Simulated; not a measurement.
# A point defect in AlGaAs2: Al interstitial, part 3 of 3

Aim: make an Al interstitial in a supercell of 28 atoms of AlGaAs2, relax it, and find its formation energy, moment and surroundings.

DFT PBE, scalar-relativistic, plane waves, PAW. Earlier steps stand in the parts before.

### 9 The output, continued: Al interstitial, charge +0, atoms relaxed at the host's cell

The log, continued, cut to the lines that bear on the results:

```text
SCF iter   3: F=—  HF=-98775.613803 eV  |F-HF|=—  |Δ(HF+E_count)|=   2.10e-3  Δρ=2.44e-4 (↑2.42e-4 ↓2.44e-4)  dr2=2.79e-3  dr2_m=1.19e-5  M=0.500 μB ∫|m|=0.529 μB  β_m=0.63  ethr=1.68e-5  ⟨swp⟩=3.0  Hψ=2135  notcnv=0  defer=228
[...]
relax step   3: F+E_penalty+E_count = -98775.61373523 eV  Δ(F+E_penalty+E_count) = -9.506e-2 eV  max|allowed force component| = 1.810e-1 eV/Å  Δτ_max = 0.2000 Å  (6 SCF iters, dr2 threshold 1.74e-5 eV, accepted)
[...]
  atom   2  Al     0.00186334    -0.00045557    -0.00003856
  atom   3  Al     0.00022054     0.00026997    -0.00020380
  atom   4  Al     0.00064078     0.00067433     0.00100552
  atom   5  Al     0.00130337    -0.00002350    -0.00162658
  atom   6  Al     0.00032805    -0.00008830    -0.00027723
  atom   7  Al     0.00007670    -0.00049162     0.00053268
  atom   8  Ga     0.00124872     0.00070493    -0.00102658
[...]
--- Band table (eV; the first three rows and the last of 8) ---
[...]
```

### 10 The output, continued: Al interstitial, charge +0, atoms relaxed at the host's cell

The log, continued:

```text
  k-point 1 ↑: bands = ["-27.9183", "-27.9169", "-27.9159", "-27.9144", "-27.9034", "-27.9009", "-27.8970", "-27.8946", "-27.8813", "-27.8808", "-27.8778", "-27.8753", "-27.8717", "-27.8575", "-27.8515", "-27.7636", "-27.7432", "-27.7402", "-27.7400", "-27.7397", "-27.7390", "-27.7385", "-27.7379", "-27.7360", "-27.7356", "-27.7346", "-27.7321", "-27.7318", "-27.7306", "-27.7297", "-27.7291", "-27.7286", "-27.7285", "-27.7149", "-27.7145", "-27.7132", "-27.7102", "-27.7096", "-27.7084", "-27.7069", "-27.7068", "-27.7058", "-27.7056", "-27.7031", "-27.7030", "-27.7022", "-27.7015", "-27.7006", "-27.7004", "-27.7003", "-27.6972", "-27.6971", "-27.6845", "-27.6834", "-27.6812", "-27.6269", "-27.6225", "-27.6221", "-27.6173", "-27.6147", "-27.6146", "-27.6105", "-27.6094", "-27.6039", "-27.6030", "-27.6022", "-27.5994", "-27.5979", "-27.5917", "-27.5900", "-7.6109", "-7.5705", "-7.5677", "-7.5138", "-7.5120", "-7.4661", "-7.4571", "-7.4457", "-7.4344", "-7.4321", "-7.4204", "-7.4126", "-7.3966", "-7.3930", "-7.3880", "-7.3854", "-7.3732", "-7.3711", "-7.3677", "-7.3624", "-7.3589", "-7.3553", "-7.3541", "-7.3501", "-7.3416", "-7.3350", "-7.3327", "-7.3307", "-7.3295", "-7.3279", "-7.3242", "-7.3052", "-7.2978", "-7.2967", "-7.2913", "-4.8181", "-4.4222", "-4.1599", "-4.0811", "-4.0123", "-3.5650", "-3.4563", "-3.4074", "-3.3763", "-3.3288", "-3.2571", "-3.1202", "-3.0863", "-3.0193", "0.4333", "0.8476", "0.9747", "1.0103", "1.2934", "1.4055", "1.4768", "1.5832", "1.8067", "2.1768", "2.4094", "2.7222", "3.1808", "3.4765", "3.5423", "3.6372", "3.6784", "3.9411", "4.1228", "4.2429", "4.3074", "4.4130", "4.4796", "4.5400", "4.6955", "4.7621", "4.8930", "4.9877", "5.0711", "5.2692", "5.3350", "5.3896", "5.4232", "5.4739", "5.5066", "5.7113", "5.8325", "5.9109", "6.0572", "6.1284", "6.2179", "6.7208", "7.5076", "8.6241", "8.7111", "8.8909", "9.0138", "9.1362", "9.3206", "9.4778", "9.5765", "9.6463", "9.7319", "9.8364", "9.9584", "10.0639", "10.2180", "10.3766", "10.5139", "10.6429", "10.7352", "10.9415", "11.0030", "11.0452", "11.1358", "11.2959", "11.3305", "11.4075", "11.5067", "11.6698", "11.7798", "11.8999", "11.9845", "12.0467", "12.1490", "12.2447", "12.4645"]
  k-point 2 ↑: bands = ["-27.9183", "-27.9169", "-27.9159", "-27.9144", "-27.9034", "-27.9009", "-27.8970", "-27.8946", "-27.8813", "-27.8808", "-27.8778", "-27.8753", "-27.8717", "-27.8575", "-27.8515", "-27.7636", "-27.7432", "-27.7402", "-27.7400", "-27.7397", "-27.7390", "-27.7385", "-27.7379", "-27.7360", "-27.7356", "-27.7346", "-27.7321", "-27.7318", "-27.7306", "-27.7297", "-27.7291", "-27.7286", "-27.7285", "-27.7149", "-27.7145", "-27.7132", "-27.7102", "-27.7096", "-27.7084", "-27.7069", "-27.7068", "-27.7058", "-27.7056", "-27.7031", "-27.7030", "-27.7022", "-27.7015", "-27.7006", "-27.7004", "-27.7003", "-27.6972", "-27.6971", "-27.6845", "-27.6834", "-27.6812", "-27.6269", "-27.6225", "-27.6221", "-27.6173", "-27.6147", "-27.6146", "-27.6105", "-27.6094", "-27.6039", "-27.6030", "-27.6022", "-27.5994", "-27.5979", "-27.5917", "-27.5900", "-7.6109", "-7.5704", "-7.5679", "-7.5139", "-7.5120", "-7.4647", "-7.4594", "-7.4445", "-7.4347", "-7.4311", "-7.4212", "-7.4132", "-7.3982", "-7.3900", "-7.3874", "-7.3855", "-7.3752", "-7.3709", "-7.3692", "-7.3622", "-7.3568", "-7.3555", "-7.3539", "-7.3501", "-7.3421", "-7.3339", "-7.3328", "-7.3325", "-7.3296", "-7.3262", "-7.3249", "-7.3048", "-7.2980", "-7.2971", "-7.2911", "-4.8189", "-4.4205", "-4.1587", "-4.0799", "-4.0161", "-3.5642", "-3.4577", "-3.4062", "-3.3768", "-3.3303", "-3.2554", "-3.1194", "-3.0839", "-3.0226", "0.4352", "0.8525", "0.9692", "1.0164", "1.2937", "1.3956", "1.4767", "1.5827", "1.8087", "2.1745", "2.4141", "2.7195", "3.1748", "3.4744", "3.5468", "3.6356", "3.6818", "3.9451", "4.1197", "4.2410", "4.3057", "4.4165", "4.4810", "4.5425", "4.6953", "4.7613", "4.8932", "4.9895", "5.0705", "5.2780", "5.3353", "5.3866", "5.4232", "5.4711", "5.5071", "5.7125", "5.8324", "5.9117", "6.0522", "6.1284", "6.2194", "6.7143", "7.5033", "8.6247", "8.7235", "8.8930", "9.0116", "9.1469", "9.3104", "9.4885", "9.5683", "9.6377", "9.7328", "9.8492", "9.9558", "10.0618", "10.2212", "10.3674", "10.5067", "10.6449", "10.7303", "10.9414", "11.0044", "11.0481", "11.1311", "11.2850", "11.3282", "11.4066", "11.5078", "11.6743", "11.7761", "11.9018", "11.9914", "12.0417", "12.1507", "12.2470", "12.4659"]
  k-point 3 ↓: bands = ["-27.9171", "-27.9156", "-27.9144", "-27.9128", "-27.9020", "-27.8994", "-27.8945", "-27.8922", "-27.8804", "-27.8781", "-27.8762", "-27.8743", "-27.8699", "-27.8551", "-27.8488", "-27.7627", "-27.7422", "-27.7392", "-27.7387", "-27.7386", "-27.7381", "-27.7375", "-27.7372", "-27.7355", "-27.7353", "-27.7336", "-27.7310", "-27.7306", "-27.7291", "-27.7286", "-27.7285", "-27.7277", "-27.7268", "-27.7136", "-27.7133", "-27.7125", "-27.7086", "-27.7083", "-27.7074", "-27.7067", "-27.7066", "-27.7056", "-27.7049", "-27.7027", "-27.7022", "-27.7002", "-27.6999", "-27.6998", "-27.6996", "-27.6992", "-27.6965", "-27.6961", "-27.6832", "-27.6814", "-27.6794", "-27.6265", "-27.6219", "-27.6219", "-27.6170", "-27.6144", "-27.6140", "-27.6099", "-27.6088", "-27.6038", "-27.6025", "-27.6017", "-27.5992", "-27.5974", "-27.5914", "-27.5897", "-7.6085", "-7.5684", "-7.5657", "-7.5123", "-7.5095", "-7.4631", "-7.4544", "-7.4412", "-7.4327", "-7.4266", "-7.4187", "-7.4091", "-7.3933", "-7.3882", "-7.3841", "-7.3812", "-7.3722", "-7.3664", "-7.3632", "-7.3570", "-7.3559", "-7.3521", "-7.3494", "-7.3475", "-7.3369", "-7.3318", "-7.3291", "-7.3264", "-7.3260", "-7.3236", "-7.3212", "-7.3007", "-7.2925", "-7.2914", "-7.2855", "-4.8052", "-4.4112", "-4.1475", "-4.0684", "-4.0056", "-3.5562", "-3.4463", "-3.3997", "-3.3698", "-3.3223", "-3.2501", "-3.1145", "-3.0763", "-3.0122", "0.4591", "0.8681", "0.9914", "1.0334", "1.3061", "1.4151", "1.4949", "1.6029", "1.8247", "2.1919", "2.4288", "2.7347", "3.1934", "3.4874", "3.5619", "3.6568", "3.6991", "3.9639", "4.1352", "4.2531", "4.3261", "4.4336", "4.4936", "4.5595", "4.7111", "4.7754", "4.9086", "5.0033", "5.0832", "5.2911", "5.3509", "5.3967", "5.4302", "5.4819", "5.5210", "5.7259", "5.8425", "5.9233", "6.0588", "6.1400", "6.2251", "6.7283", "7.5304", "8.6821", "8.7352", "8.9203", "9.0390", "9.1686", "9.3441", "9.5044", "9.5895", "9.6645", "9.7629", "9.8696", "9.9826", "10.0903", "10.2420", "10.3965", "10.5268", "10.6644", "10.7566", "10.9678", "11.0355", "11.0811", "11.1637", "11.3146", "11.3665", "11.4346", "11.5392", "11.7009", "11.8029", "11.9262", "12.0097", "12.0693", "12.1782", "12.2602", "12.4894"]
--- Relaxed structure (7 steps of the walk, 7 accepted, 0 SCFs on fresh bases) ---
  F+E_penalty+E_count = -98775.63428541 eV   max|allowed force component| = 2.709e-3 eV/Å
  atoms:
    - { symbol: Al, position: [0.4204232727615832, 0.8664413721654863, 0.7209824567317771] }
    - { symbol: Al, position: [0.7214106519723187, 0.4189240359505566, 0.8703391207610143] }
    - { symbol: Al, position: [0.13734143268659177, 0.28499664293207244, 0.5757668411241679] }
    - { symbol: Al, position: [0.8690750601052526, 0.7201771879745128, 0.4205812439594062] }
    - { symbol: Al, position: [0.28523428183776944, 0.5737827720921098, 0.13772536727266427] }
    - { symbol: Al, position: [0.5751384468451283, 0.13616202841249445, 0.28515586553437705] }
    - { symbol: Al, position: [0.00027285859105829384, -0.0009584473110721982, 0.0005944125605453658] }
    - { symbol: Ga, position: [0.9352477177778364, 0.3555963493383031, 0.21807358979707048] }
    - { symbol: Ga, position: [0.21918357606551592, 0.9328627979691688, 0.35433257634361376] }
    - { symbol: Ga, position: [0.6446580872445995, 0.7862130908280331, 0.0717006958454044] }
    - { symbol: Ga, position: [0.35635283632692605, 0.21847510659898678, 0.9318536444678824] }
    - { symbol: Ga, position: [0.7887729948148939, 0.07201180132855839, 0.6428551455201161] }
    - { symbol: Ga, position: [0.07148171071561188, 0.6445635168289356, 0.787218677625882] }
    - { symbol: Ga, position: [0.4850304184712998, 0.4856615752541521, 0.4828524602942823] }
    - { symbol: As, position: [0.3032937991540958, 0.7329240868255357, 0.5887307138554749] }
    - { symbol: As, position: [0.5900461803705669, 0.30402624501854697, 0.7321377383611946] }
    - { symbol: As, position: [0.01940134490711909, 0.15885803537089116, 0.44893854457383264] }
    - { symbol: As, position: [0.7345647789670634, 0.588700203232647, 0.3031525095456016] }
    - { symbol: As, position: [0.1595407817839403, 0.44911993294430774, 0.017309054134232088] }
    - { symbol: As, position: [0.44985012909020156, 0.0179603209686425, 0.15752868137762088] }
    - { symbol: As, position: [0.8752316124708257, 0.8761194057754651, 0.8755446204352556] }
    - { symbol: As, position: [0.8081862054813453, 0.22581858583766978, 0.09927126262237246] }
    - { symbol: As, position: [0.09769846181638042, 0.8063796093144152, 0.22689263654160646] }
    - { symbol: As, position: [0.5197551832449863, 0.6591011859481304, 0.9472875491984665] }
    - { symbol: As, position: [0.2268372209238816, 0.09618794510743861, 0.8076326379616288] }
    - { symbol: As, position: [0.6602870059317472, 0.9460982352642981, 0.5206450490689204] }
    - { symbol: As, position: [0.945884744329421, 0.5192834422360926, 0.6615082546895872] }
    - { symbol: As, position: [0.3631867795305316, 0.361903962592587, 0.3634945892572085] }
    - { symbol: Al, position: [0.6162640068815106, 0.6123458215010371, 0.6156076413387921] }
--- Löwdin populations: 29 sites ---
  site symbol       q [e]    m [muB]
     0     Al      2.6484     0.0181
     1     Al      2.6423     0.0144
     2     Al      2.6233     0.0138
     3     Al      2.6475     0.0179
     4     Al      2.6238     0.0157
     5     Al      2.6254     0.0146
     6     Al      2.6205     0.0174
     7     Ga     12.9571     0.0211
     8     Ga     12.9615     0.0286
     9     Ga     12.9738     0.0369
    10     Ga     12.9611     0.0286
    11     Ga     12.9660     0.0189
    12     Ga     12.9751     0.0391
    13     Ga     12.9672     0.0180
    14     As     15.0631     0.0153
    15     As     15.0635     0.0099
    16     As     15.0835     0.0028
    17     As     15.0595     0.0104
    18     As     15.0819     0.0028
    19     As     15.0852     0.0051
    20     As     15.0910     0.0112
    21     As     15.2609     0.0029
    22     As     15.2589     0.0035
    23     As     15.2091     0.0117
    24     As     15.2617     0.0050
    25     As     15.2110     0.0086
    26     As     15.2099     0.0152
    27     As     15.2406     0.0052
    28     Al      2.7987     0.0427
  spilling = 0.002550 (of n_electrons = 325.000000)
```

It took 7.1 min on 4 threads of Arm Neoverse V2, shared host; peak memory 2.9 GiB.

The steps of the relaxation:

```csv
step,energy from step 1 (eV/cell),largest force component (eV/Å)
1,0.0000,2.1165
2,-0.7963,0.5281
3,-0.8913,0.1810
4,-0.9105,0.0434
5,-0.9107,0.0281
6,-0.9115,0.0286
7,-0.9119,0.0027
```

Step 1 is the start.


Total moment 0.50 μB. The largest moments inside atomic spheres (μB): no single atom.

The maps below use the cell's axes, with the origin moved to put the defect at the centre.

Density in a lattice plane of the grid's cell (edges 9.07 and 9.07 Å, at 0.504 of the third edge), which holds Al.

Values in e/Å³, 12 rows by 12 columns:
```
 0.14  0.16  0.15  0.29  0.72  1.53  0.32  0.09  0.04  0.03  0.03  0.08
 0.23  0.13  0.07  0.11  0.61  9.33  1.01  0.14  0.03  0.03  0.07  0.18
 0.89  0.16  0.04  0.03  0.13  0.49  0.48  0.15  0.04  0.04  0.14  1.18
10.05  0.31  0.09  0.05  0.06  0.15  0.20  0.11  0.08  0.14  0.24  2.22
 0.42  0.26  0.26  0.18  0.12  0.18  0.18  0.19  0.15  0.41  0.58  0.37
 0.09  0.11  0.32  0.46  0.25  0.21  0.08  0.18  0.20  0.46  0.86  0.29
 0.04  0.03  0.13  0.34  0.32  0.21  0.20  0.23  0.20  0.28  0.39  0.17
 0.03  0.02  0.04  0.13  0.26  0.20  0.23  0.32  0.26  0.18  0.17  0.09
 0.06  0.05  0.03  0.04  0.08  0.14  0.40  3.67  1.17  0.27  0.11  0.08
 0.11  0.15  0.10  0.05  0.03  0.05  0.28  6.94  8.01  0.32  0.07  0.06
 0.10  0.22  0.14  0.12  0.05  0.04  0.11  0.39  0.54  0.18  0.04  0.03
 0.10  0.18  0.08  0.22  0.22  0.15  0.10  0.11  0.11  0.05  0.03  0.04
```
Columns run along the first of these edges and rows up along the second, over one cell in 12 and 12 even steps from the bottom left corner. Atoms in the plane (fractional): Al at (0.51, 0.51).

ELF in the same plane.

Ten even steps from '0' (0.01) to '9' (0.90):
```
456414998766532110000013
566545898656763100000124
655422577524775100001235
454210246655776200002233
233100013566775200012221
022210001245542112233210
023432101245542124666420
224665422466775335677742
335676654541227545667775
213677765550525756777764
101367776554115755898763
000135664444677654799852
000002433334566654357631
000000122235666788633321
110000012236765578863322
343210000125762247863223
466532100003675246641012
367532210001477766530001
244100353211236665310000
244000698653222332100001
```
Columns run along the first of these edges and rows up along the second, over one cell in 24 and 20 even steps from the bottom left corner. Atoms in the plane (fractional): Al at (0.51, 0.51).

Both are smooth fields of the valence electrons: close to the nuclei they are not physical.

The highest ELF values outside the cores: 0.92 on the Al–As line, 1.1 Å from Al; 0.77 on the As–Ga line, 1.1 Å from As; 0.74 on the Al–Al line, 1.0 Å from Al.

### 11 Putting the energies together

| charge | E(defect cell) - E(host) (eV) | formation energy (eV) | moment over the host's (μB) | largest move (Å) | neighbours |
| --- | --- | --- | --- | --- | --- |
| 0 | -534.427 | 3.08 | 0.50 | 0.32 | 1 Ga at 2.59 Å, 3 Al at 2.69 Å, 1 As at 2.73 Å, 1 As at 2.76 Å, 1 As at 2.78 Å, 1 As at 2.98 Å, 1 As at 2.99 Å, 1 As at 3.00 Å |

Atoms are taken from and returned to the elements' standard states: Al -537.504 eV an atom at this level.

### 12 What came out

This closing draws on all 3 parts.

| quantity | value |
| --- | --- |
| formation energy, neutral | 3.08 eV |
| moment, neutral | 0.50 μB |
| nearest atoms after relaxation, one image of each, neutral | 1 Ga at 2.59 Å, 3 Al at 2.69 Å, 1 As at 2.73 Å, 1 As at 2.76 Å, 1 As at 2.78 Å, 1 As at 2.98 Å, 1 As at 2.99 Å, 1 As at 3.00 Å |
| step 5, run with ecutrho_ratio 1 (against step 4) | converged, 7 SCF cycles; not a sound result |

What this shows: The neutral defect costs 3.08 eV against the elements. The neutral defect changes the cell's moment by 0.50 μB (a fraction, from partly filled bands of the small cell). With 28 host sites the defect feels its images, so energies are good to tenths of an eV at best. Other minima may exist. Where the defect's electrons or holes spill into a band, band filling in so small a cell adds more.
